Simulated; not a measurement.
TcNi: convergence with xc grid

Input of the first run (xc grid 1); the others differ in this setting and in those tied to it:

Contents of input.yaml:

```yaml
crystal:
  lattice:
    - [2.6541636105, 0.0, 0.0]
    - [-1.3270818052, 2.2985731125, 0.0]
    - [0.0, 0.0, 4.200923]
  atoms:
    - { symbol: Tc, position: [0.6666666667, 0.3333333333, 0.0] }
    - { symbol: Ni, position: [0.0, 0.0, 0.5], spin: 1.0 }
hamiltonian:
  xc: lda
  pseudopotentials: { kind: paw, level: accurate }
magnetization:
  spin_polarized: true
kpoints:
  mp_grid: { grid: [10, 10, 5] }
scf:
  occupations: { method: cold, width: 0.1 }
output:
  forces: true
  stress: true
  eigenvalues: true
basis:
  xc_grid: 1
```

Potentials or basis: built-in PAW earlier set.

Command:

```console
$ dft run input.yaml --threads 2 --pin off --max-ram 5632MiB --backend cpu --events-out ev --progress --plain --runs-dir out
```

The cell comes from a database or a generator and needn't be the stable form of this composition.

Hardware: 2 threads of Arm Neoverse V2, on a shared host.

```tsv
xc grid	energy less the tightest run, at zero smearing (meV/atom)	SCF cycles	CPU time (s)	peak memory (GiB)
1	0.00	21	41	0.42
2	0.00	21	41	0.42
3	0.00	21	41	0.43
4	0.00	21	42	0.44
5	0.00	21	41	0.46
```

Against the tightest run, the energy stays within 1 meV/atom from 1 on. The tightest run that finished is the yardstick and may itself not be fully converged.

Caveat, for the tightest run too: the starting moments weren't kept.
